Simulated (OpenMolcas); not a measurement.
# Ag⁵⁺ among point charges: CASSCF and CASPT2 levels and susceptibility, part 2 of 2

Aim: the splitting of the states of Ag⁵⁺ in the field of 6 point charges, its lowest levels with spin-orbit coupling and its magnetic susceptibility.

OpenMolcas 26.06; ANO-RCC-VDZP, DKH2, active space 6 electrons in 5 orbitals (4d), orbitals: per spin and parity. Surroundings: 6 point charges of -1.36 e arranged as a tetragonal octahedron (D4h), 2.23 Å from the ion, with the axial distance 2.609 Å. The steps go on from the part before.

### Step 7. CASPT2: IPEA 0.25, imaginary shift 0.1 (closed shells correlated: 4s 4p)

a.inp

```
>>> COPY JOB001 $Project.JobIph
&CASPT2
Multistate=5 1 2 3 4 5
NoMult
Frozen=8 6
IPEA=0.25
Imaginary=0.1
MaxIter=60
WThr=0.0 0.3 0.05
PrWF=0.5
NoMix
>>> COPY JOB002 $Project.JobIph
&CASPT2
Multistate=45 1 2 3 4 5 6 7 8 9 10 11 12 13 14 15 16 17 18 19 20 21 22
23 24 25 26 27 28 29 30 31 32 33 34 35 36 37 38 39 40 41 42 43 44 45
NoMult
Frozen=8 6
IPEA=0.25
Imaginary=0.1
MaxIter=60
WThr=0.0 0.3 0.05
PrWF=0.5
NoMix
>>> COPY JOB003 $Project.JobIph
&CASPT2
Multistate=50 1 2 3 4 5 6 7 8 9 10 11 12 13 14 15 16 17 18 19 20 21 22
23 24 25 26 27 28 29 30 31 32 33 34 35 36 37 38 39 40 41 42 43 44 45 46
47 48 49 50
NoMult
Frozen=8 6
IPEA=0.25
Imaginary=0.1
MaxIter=60
WThr=0.0 0.3 0.05
PrWF=0.5
NoMix
```

Output:

```text
Orbital specifications:
      -----------------------

      Symmetry species                           1   2
                                                ag  au
      Frozen orbitals                            8   6
      Inactive orbitals                          1   3
      Active orbitals                            5   0
      Secondary orbitals                         7  13
      Deleted orbitals                           0   0
      Number of basis functions                 21  22
Type of calculation                        SS-CASPT2
      Fock operator                              state-specific
      IPEA shift                                 0.25
      Real shift                                 0.00
      Imaginary shift                            0.10
      The input orbitals will be transformed to quasi-canonical
Reference energy:       -5314.6798071318
      E2 (Non-variational):      -0.2104683308
      Shift correction:          -0.0000606328
      E2 (Variational):          -0.2105289637
      Total energy:           -5314.8903360955
      Residual norm:              0.0000000337
      Reference weight:           0.96648
      Contributions to the CASPT2 correlation energy
      Active & Virtual Only:         -0.0588860716
      One Inactive Excited:          -0.1045711425
      Two Inactive Excited:          -0.0470111168
Reference energy:       -5314.6798071318
      E2 (Non-variational):      -0.2104683308
      Shift correction:          -0.0000606328
      E2 (Variational):          -0.2105289637
      Total energy:           -5314.8903360955
      Residual norm:              0.0000000337
      Reference weight:           0.96648
      Contributions to the CASPT2 correlation energy
      Active & Virtual Only:         -0.0588860716
      One Inactive Excited:          -0.1045711425
      Two Inactive Excited:          -0.0470111168
::    CASPT2 Root  1     Total energy:  -5314.89033610
::    CASPT2 Root  2     Total energy:  -5314.89033610
::    CASPT2 Root  3     Total energy:  -5314.88702457
::    CASPT2 Root  4     Total energy:  -5314.88225443
::    CASPT2 Root  5     Total energy:  -5314.87296585
Orbital specifications:
      -----------------------

      Symmetry species                           1   2
                                                ag  au
      Frozen orbitals                            8   6
      Inactive orbitals                          1   3
      Active orbitals                            5   0
      Secondary orbitals                         7  13
      Deleted orbitals                           0   0
      Number of basis functions                 21  22
Type of calculation                        SS-CASPT2
      Fock operator                              state-specific
      IPEA shift                                 0.25
      Real shift                                 0.00
      Imaginary shift                            0.10
      The input orbitals will be transformed to quasi-canonical
Reference energy:       -5314.5777145291
      E2 (Non-variational):      -0.2139431066
      Shift correction:          -0.0000613339
      E2 (Variational):          -0.2140044405
      Total energy:           -5314.7917189696
      Residual norm:              0.0000005904
      Reference weight:           0.96594
      Contributions to the CASPT2 correlation energy
      Active & Virtual Only:         -0.0573873999
      One Inactive Excited:          -0.1131485675
      Two Inactive Excited:          -0.0434071392
Reference energy:       -5314.5777145291
      E2 (Non-variational):      -0.2139431065
      Shift correction:          -0.0000613339
      E2 (Variational):          -0.2140044404
      Total energy:           -5314.7917189695
      Residual norm:              0.0000005904
      Reference weight:           0.96594
      Contributions to the CASPT2 correlation energy
      Active & Virtual Only:         -0.0573873994
      One Inactive Excited:          -0.1131485677
      Two Inactive Excited:          -0.0434071394
::    CASPT2 Root  1     Total energy:  -5314.79171897
::    CASPT2 Root  2     Total energy:  -5314.79171897
::    CASPT2 Root  3     Total energy:  -5314.78867547
::    CASPT2 Root  4     Total energy:  -5314.78803246
::    CASPT2 Root  5     Total energy:  -5314.78714160
::    CASPT2 Root  6     Total energy:  -5314.78714160
::    CASPT2 Root  7     Total energy:  -5314.78780697
::    CASPT2 Root  8     Total energy:  -5314.78537446
::    CASPT2 Root  9     Total energy:  -5314.78537446
::    CASPT2 Root 10     Total energy:  -5314.78406673
::    CASPT2 Root 11     Total energy:  -5314.78315937
::    CASPT2 Root 12     Total energy:  -5314.78520724
::    CASPT2 Root 13     Total energy:  -5314.78520724
::    CASPT2 Root 14     Total energy:  -5314.77835030
::    CASPT2 Root 15     Total energy:  -5314.78420487
::    CASPT2 Root 16     Total energy:  -5314.77578430
::    CASPT2 Root 17     Total energy:  -5314.77578430
::    CASPT2 Root 18     Total energy:  -5314.77545428
::    CASPT2 Root 19     Total energy:  -5314.77238535
::    CASPT2 Root 20     Total energy:  -5314.77599545
::    CASPT2 Root 21     Total energy:  -5314.77599545
::    CASPT2 Root 22     Total energy:  -5314.76637097
::    CASPT2 Root 23     Total energy:  -5314.76563543
::    CASPT2 Root 24     Total energy:  -5314.76563543
::    CASPT2 Root 25     Total energy:  -5314.76300296
::    CASPT2 Root 26     Total energy:  -5314.76010765
::    CASPT2 Root 27     Total energy:  -5314.75826380
::    CASPT2 Root 28     Total energy:  -5314.75826380
::    CASPT2 Root 29     Total energy:  -5314.75851958
::    CASPT2 Root 30     Total energy:  -5314.75845225
Orbital specifications:
      -----------------------

      Symmetry species                           1   2
                                                ag  au
      Frozen orbitals                            8   6
      Inactive orbitals                          1   3
      Active orbitals                            5   0
      Secondary orbitals                         7  13
      Deleted orbitals                           0   0
      Number of basis functions                 21  22
Type of calculation                        SS-CASPT2
      Fock operator                              state-specific
      IPEA shift                                 0.25
      Real shift                                 0.00
      Imaginary shift                            0.10
      The input orbitals will be transformed to quasi-canonical
Reference energy:       -5314.5286733850
      E2 (Non-variational):      -0.2119422550
      Shift correction:          -0.0000584574
      E2 (Variational):          -0.2120007123
      Total energy:           -5314.7406740973
      Residual norm:              0.0000003414
      Reference weight:           0.96687
      Contributions to the CASPT2 correlation energy
      Active & Virtual Only:         -0.0562338049
      One Inactive Excited:          -0.1126197067
      Two Inactive Excited:          -0.0430887434
Reference energy:       -5314.5266885106
      E2 (Non-variational):      -0.2142117050
      Shift correction:          -0.0000611392
      E2 (Variational):          -0.2142728442
      Total energy:           -5314.7409613548
      Residual norm:              0.0000004303
      Reference weight:           0.96597
      Contributions to the CASPT2 correlation energy
      Active & Virtual Only:         -0.0563864508
      One Inactive Excited:          -0.1163328825
      Two Inactive Excited:          -0.0414923716
::    CASPT2 Root  1     Total energy:  -5314.74067410
::    CASPT2 Root  2     Total energy:  -5314.74096135
::    CASPT2 Root  3     Total energy:  -5314.74096135
::    CASPT2 Root  4     Total energy:  -5314.73830805
::    CASPT2 Root  5     Total energy:  -5314.73770379
::    CASPT2 Root  6     Total energy:  -5314.73728817
::    CASPT2 Root  7     Total energy:  -5314.73683025
::    CASPT2 Root  8     Total energy:  -5314.73683025
::    CASPT2 Root  9     Total energy:  -5314.73471720
::    CASPT2 Root 10     Total energy:  -5314.73389832
::    CASPT2 Root 11     Total energy:  -5314.73162244
::    CASPT2 Root 12     Total energy:  -5314.73162244
::    CASPT2 Root 13     Total energy:  -5314.73231607
::    CASPT2 Root 14     Total energy:  -5314.72582296
::    CASPT2 Root 15     Total energy:  -5314.72610132
::    CASPT2 Root 16     Total energy:  -5314.72610132
::    CASPT2 Root 17     Total energy:  -5314.72557248
::    CASPT2 Root 18     Total energy:  -5314.72833348
::    CASPT2 Root 19     Total energy:  -5314.72707914
::    CASPT2 Root 20     Total energy:  -5314.72353838
::    CASPT2 Root 21     Total energy:  -5314.72279772
::    CASPT2 Root 22     Total energy:  -5314.72279772
::    CASPT2 Root 23     Total energy:  -5314.71049204
::    CASPT2 Root 24     Total energy:  -5314.71604075
::    CASPT2 Root 25     Total energy:  -5314.70815070
::    CASPT2 Root 26     Total energy:  -5314.70815070
::    CASPT2 Root 27     Total energy:  -5314.70580567
::    CASPT2 Root 28     Total energy:  -5314.69674454
::    CASPT2 Root 29     Total energy:  -5314.68070254
::    CASPT2 Root 30     Total energy:  -5314.68070255
```

Time for this run: 4.8 s (1 thread of Arm Neoverse V2, shared host).

SS-CASPT2: lowest energy less the reference's lowest, -0.2105 hartree; reference weights 0.958 to 0.967.

States without spin-orbit coupling:

```
state  degeneracy  E (cm-1)  free-ion L (%)
   5E           2         0         D (100)
  5A1           1       727         D (100)
  5B2           1      1774         D (100)
  5B1           1      3812         D (100)
   3E           2     21644          H (91)
  3A2           1     22312          H (94)
  3B2           1     22453          H (91)
  3A2           1     22503          H (77)
   3E           2     22649          H (95)
   3E           2     23036          H (81)
   3E           2     23073          P (59)
  3A2           1     23293          P (89)
  3A1           1     23323          H (97)
  3B1           1     23523          H (91)
  3B2           1     24578          F (75)
   3E           2     25095          F (65)
   3E           2     25141          F (74)
  3B1           1     25214          F (91)
  3A2           1     25887          F (78)
  3B2           1     27207          G (76)
   3E           2     27369          G (87)
  3A1           1     27946         G (100)
  3B1           1     28582          G (83)
  3A1           1     28930          G (96)
```

With spin-orbit coupling:

```
E (cm-1)  Degeneracy  Label  2S+1               g
       0           1     A1     5                
      10           2      E     5  0.00 0.00 2.73
      40           1     B2     5                
     170           1     B1     5                
     410           2      E     5  0.00 0.00 9.29
    2070           1     A2     5                
    2110           1     A1     5                
    2750           1     A2     5                
    2840           2      E     5  0.00 0.00 4.12
    3520           1     B2     5                
    3700           1     B1     5                
    4000           2      E     5  0.00 0.00 6.15
    4720           1     B2     5                
    4780           2      E     5  0.00 0.00 3.29
    4810           1     A1     5                
    6400           1     B1     5                
    6820           2      E     5  0.00 0.00 0.65
    7500           1     A1     5                
    7500           1     A2     5                
   21430           1     A1     3                
   21540           1     B1     3                
   21670           2      E     3  0.00 0.00 1.11
   22060           1     B2     3                
   22410           1     A1     3
```

Powder χT (cm³ K/mol): 1.49 at 2 K, 3.25 at 5 K, 4.21 at 10 K, 4.62 at 20 K, 4.88 at 50 K, 5.07 at 100 K, 5.18 at 150 K, 5.25 at 200 K, 5.30 at 250 K, 5.32 at 300 K.

### Step 8. The methods side by side

A. CASSCF
B. SS-CASPT2, IPEA 0.25, imaginary shift 0.1 (closed shells correlated: 4s 4p)

```
method  ground state  first state of that spin (cm-1)  first gap with spin-orbit (cm-1)  χT at 300 K
     A            5E                        5A1 668.6                              15.7         5.34
     B            5E                        5A1 726.8                              10.1         5.32
```

### Step 9. What came out

The summary covers parts 1 to 2.

| quantity | value |
| --- | --- |
| method | SS-CASPT2, IPEA 0.25, imaginary shift 0.1 (closed shells correlated: 4s 4p) |
| spin-free ground state | 5E, 2-fold in its orbital part |
| first state of the same spin within the active space | 5A1 at 727 cm⁻¹ |
| lowest level | 1-fold A1 |
| next level | 10.1 cm⁻¹ |
| χT at 300 K | 5.32 cm³ K/mol |
| effective moment at 300 K | 6.53 μB |

Cost by method:

```
                                              method  time of its own steps  time with the reference
                                           A. CASSCF                   19 s                     19 s
B. SS-CASPT2, IPEA 0.25, imaginary shift 0.1, +4s 4p                  4.8 s                     24 s
```

Times are of one thread on a shared host.

In words: The spin-free ground state (5E) comes to 100 % from free-ion D terms and keeps the highest spin of the shell. χT at 300 K is 5.32, against 3.01 cm³ K/mol for the spin alone, so orbital moment adds to it. An active space of the d shell alone favours high spin; real ions in strong fields can be low spin. The field of point charges can differ much from that of real complexes. With metal d orbitals alone active, the gaps between spin states are rough; where two lie within a few thousand cm-1, their order is open. This is an electrostatic model: the charges have no orbitals.
